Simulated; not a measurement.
BIr, 2 atoms in the cell. It takes space group P-6m2 (No. 187, hexagonal). The conventional cell has a = 3.042 Å, b = 3.042 Å, c = 2.703 Å, α = 90.00°, β = 90.00°, γ = 120.00°. Around Ir (site symmetry -6m2) lie 6 B at 2.22 Å. Around B (site symmetry -6m2) lie 6 Ir at 2.22 Å. The cell comes from a database or a generator and needn't be the stable form of this composition.

| Property | Result |
| --- | --- |
| Program | unnamed code |
| Task | band structure |
| Functional | HSEsol |
| Potentials or basis | built-in PAW |
| Cutoff | 420 eV (not typed: the program's choice for these potentials) |
| k mesh | 5 × 5 × 5 |
| Occupations | fermi-dirac, width 0.05 eV |
| Spin | no spin polarisation |
| Path | [["G", "M", "K", "G", "A", "L", "H", "A"], ["L", "M"], ["K", "H"]] |
| Points for each segment of the path | 4 |

Hardware: 1 × NVIDIA H100 80GB HBM3 with 2 threads of AMD EPYC 7R13 Processor (Zen 3) (shared host).

Problem. How long does it take, and how much memory?

Solution. It took 24 s on 1 × NVIDIA H100 80GB HBM3 with 2 threads of AMD EPYC 7R13 Processor (Zen 3), with other jobs on the host, peak memory 1.7 GiB. Counts: scf iterations 15, plane waves 417, k points 15, bands 16.
